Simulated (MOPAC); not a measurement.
# SiI4 (SMILES I[Si](I)(I)I): PM6-D3H4

We compute a structure relaxation of SiI4. 

The calculation is run with MOPAC 23.2.5.

2 further runs of the same task are left out: 2 set aside as unsound or not needed.

**Measured values to compare with.**

From NIST-JANAF tables, for the gas at 298.15 K: heat of formation -26.4 kcal/mol.

How close the calculation comes is told below.

## (1) The molecule

The species is SiI4 (5 atoms), meant as a singlet with charge 0. As SMILES, `I[Si](I)(I)I`. All atoms were displaced at random from a relaxed shape. The run starts from this shape.

Bond lengths: I1–Si2 2.446 Å, Si2–I3 2.414 Å, Si2–I4 2.410 Å, Si2–I5 2.448 Å. Angles: I1–Si2–I3 109.6°, I1–Si2–I4 109.3°, I1–Si2–I5 109.1°, I3–Si2–I4 109.5°, I3–Si2–I5 110.2°, I4–Si2–I5 109.2°.

## (2) A structure relaxation at PM6-D3H4

i4si.mop

```
PM6-D3H4 DISP GRADIENTS CYCLES=300 SINGLET GNORM=0.05 MULLIK AUX(PRECISION=9) THREADS=1
I4Si, PM6-D3H4
I[Si](I)(I)I
I     -1.185016     0.010431     2.128453
Si     0.011661    -0.004670    -0.004827
I      2.052252    -1.274942     0.221393
I     -1.382718    -1.014421    -1.691347
I      0.517470     2.300456    -0.653569
```

Run with:

```sh
mopac i4si.mop
```

i4si.out:

```text
MOPAC v23.2.5
PM6-D3H4 CALCULATION RESULTS
[...]
 *  GNORM      - EXIT WHEN GRADIENT NORM DROPS BELOW 0.050
[...]
           Empirical Formula: I4 Si  =     5 atoms
      MOLECULAR POINT GROUP   :   C1
[...]
 CYCLE:     1 TIME:   0.010 TIME LEFT:  2.00D  GRAD.:    14.442 HEAT: -16.41161
[...]
 CYCLE:    15 TIME:   0.006 TIME LEFT:  2.00D  GRAD.:     0.047 HEAT: -16.94820
[...]
     SCF FIELD WAS ACHIEVED
[...]
                              SUM =        -16.94820 KCAL/MOL = FINAL HEAT OF FORMATION
          TOTAL ENERGY            =      -1070.80076 EV
          ELECTRONIC ENERGY       =      -2527.72323 EV
          CORE-CORE REPULSION     =       1456.92247 EV
          COSMO AREA              =        191.75 SQUARE ANGSTROMS
          COSMO VOLUME            =        208.95 CUBIC ANGSTROMS
          GRADIENT NORM           =          0.04707          =       0.02105 PER ATOM
          IONIZATION POTENTIAL    =          9.825047 EV
          HOMO LUMO ENERGIES (EV) =         -9.825 -3.098
          NO. OF FILLED LEVELS    =         16
          MOLECULAR WEIGHT        =        535.7035         POINT GROUP:  Td
[...]
                             CARTESIAN COORDINATES
   1    I       -1.164015928     0.012561043     2.093451441
   2   Si        0.001582155     0.004484506     0.000461053
   3    I        2.032657161    -1.246330969     0.222731037
   4    I       -1.378802810    -1.004761140    -1.677334176
   5    I        0.516891051     2.255748437    -0.636406004
           Empirical Formula: I4 Si  =     5 atoms
      MOLECULAR POINT GROUP   :   Td
[...]
              NET ATOMIC CHARGES AND DIPOLE CONTRIBUTIONS
  ATOM NO.   TYPE          CHARGE      No. of ELECS.   s-Pop       p-Pop       d-Pop
    1          I          -0.157226        7.1572     1.90140     5.25282     0.00301
    2         Si           0.628838        3.3712     1.13982     1.74156     0.48978
    3          I          -0.157235        7.1572     1.90139     5.25283     0.00301
    4          I          -0.157183        7.1572     1.90139     5.25279     0.00301
    5          I          -0.157193        7.1572     1.90140     5.25278     0.00301
 DIPOLE           X         Y         Z       TOTAL
 POINT-CHG.    -0.001     0.001    -0.001     0.001
 HYBRID         0.000    -0.000     0.000     0.000
 SUM           -0.001     0.001    -0.001     0.001
[...]
 * JOB ENDED NORMALLY *
[...]
```

It took 0.12 s on 1 thread of Arm Neoverse V2, shared host.

Steps, from the record of the run:

```
step  energy from the first frame kept (eV)  largest force (eV/Å)
   0                                 0.0000                0.3867
   1                                -0.0170                0.2243
   2                                -0.0216                0.0840
   3                                -0.0223                0.0561
   4                                -0.0228                0.0489
   5                                -0.0230                0.0459
   6                                -0.0232                0.0336
   7                                -0.0232                0.0230
   8                                -0.0232                0.0118
   9                                -0.0233                0.0059
  10                                -0.0233                0.0045
  11                                -0.0233                0.0032
  12                                -0.0233                0.0026
  13                                -0.0233                0.0017
  14                                -0.0233                0.0011
```

After the run. Bond lengths: I1–Si2 2.396 Å, Si2–I3 2.396 Å, Si2–I4 2.396 Å, Si2–I5 2.396 Å. Angles: I1–Si2–I3 109.5°, I1–Si2–I4 109.4°, I1–Si2–I5 109.5°, I3–Si2–I4 109.5°, I3–Si2–I5 109.4°, I4–Si2–I5 109.5°.

## (3) Results

Level: PM6-D3H4.

| quantity | value |
| --- | --- |
| total energy at the end | -39.35120 Eh |
| dipole moment | 0.00 D |
| HOMO energy | -9.82 eV |
| LUMO energy | -3.10 eV |
| HOMO–LUMO gap | 6.73 eV |
| dispersion energy | -0.36 kJ/mol |
| heat of formation | -16.9 kcal/mol |

**Reading.** At the final geometry: Bond lengths: I1–Si2 2.396 Å, Si2–I3 2.396 Å, Si2–I4 2.396 Å, Si2–I5 2.396 Å. Angles: I1–Si2–I3 109.5°, I1–Si2–I4 109.4°, I1–Si2–I5 109.5°, I3–Si2–I4 109.5°, I3–Si2–I5 109.4°, I4–Si2–I5 109.5°. The optimisation took 14 steps and changed the energy by -0.023 eV. Mulliken charges run from -0.15 on I1 to +0.59 on Si2. The measured heat of formation at 298 K is -26.4 kcal/mol (NIST-JANAF tables); the method is off by +9.5 kcal/mol.
